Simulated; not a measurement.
# TiO: the cost of one run

Computed with an electronic-structure code (DFT PBE, scalar-relativistic, plane waves, PAW, unless a step's input says otherwise).

## (1) The starting structure

It takes space group C2/m (No. 12, monoclinic). Conventional cell: a = 9.320 Å, b = 4.134 Å, c = 5.848 Å, α = 90.00°, β = 107.48°, γ = 90.00°. Ti (site symmetry m) has 5 O at 1.99 to 2.14 Å as nearest neighbours. Around Ti (site symmetry m) lie 5 O at 2.05 to 2.15 Å. Ti (site symmetry 2/m) is surrounded by 4 O at 2.08 to 2.13 Å. O (site symmetry 2/m) has 4 Ti at 1.99 to 2.05 Å as nearest neighbours. Around O (site symmetry m) lie 5 Ti at 2.07 to 2.15 Å. Around O (site symmetry m) lie 5 Ti at 2.08 to 2.13 Å.

As a file:

```
Ti O
1.0
     4.66008   -2.06688    0.00000
     4.66008    2.06688    0.00000
    -1.75662    0.00000    5.57801
Ti O
5 5
Direct
  0.64451 0.64451 0.32817
  0.35549 0.35549 0.67183
  0.65824 0.65824 0.82185
  0.34176 0.34176 0.17815
  0.00000 0.00000 0.50000
  0.50000 0.50000 0.00000
  0.82326 0.82326 0.16916
  0.17674 0.17674 0.83084
  0.82572 0.82572 0.65335
  0.17428 0.17428 0.34665
```

(A quick probe on a coarse mesh, which set the mesh and smearing, is not shown.)

## (3) Relaxing cell and atoms

input.yaml reads:

```yaml
crystal:
  lattice:
    - [4.6600817304, -2.0668824114, 0.0]
    - [4.6600817304, 2.0668824114, 0.0]
    - [-1.7566226928, 0.0, 5.5780056953]
  atoms:
    - { symbol: Ti, position: [0.6445104, 0.6445104, 0.3281727] }
    - { symbol: Ti, position: [0.3554896, 0.3554896, 0.6718273] }
    - { symbol: Ti, position: [0.65824258, 0.65824258, 0.82185403] }
    - { symbol: Ti, position: [0.34175741, 0.34175741, 0.17814597] }
    - { symbol: Ti, position: [0.0, 0.0, 0.5] }
    - { symbol: O, position: [0.5, 0.5, 0.0] }
    - { symbol: O, position: [0.82326285, 0.82326285, 0.16915929] }
    - { symbol: O, position: [0.17673715, 0.17673715, 0.83084071] }
    - { symbol: O, position: [0.82571811, 0.82571811, 0.65334927] }
    - { symbol: O, position: [0.17428189, 0.17428189, 0.34665073] }
basis:
  ecutwfc: 420
kpoints:
  mp_grid: { grid: [10, 10, 8] }
hamiltonian:
  xc: pbe
scf:
  occupations: { method: gaussian, width: 0.1 }
output:
  forces: true
  stress: true
  eigenvalues: true
relax:
  adjacent_minimum: "off"
  f_tol: 0.01
  max_steps: 80
  cell: { stress_tol: 0.05 }
```

Command:

```console
$ dft run input.yaml --threads 4 --pin off --max-ram 8192MiB --backend cpu --events-out ev --progress --plain --runs-dir out
```

**Question.** How long does this run take on 4 threads of Arm Neoverse V1, shared host, and how much memory does it need?

About 4 min, with a peak of 1.2 GiB.
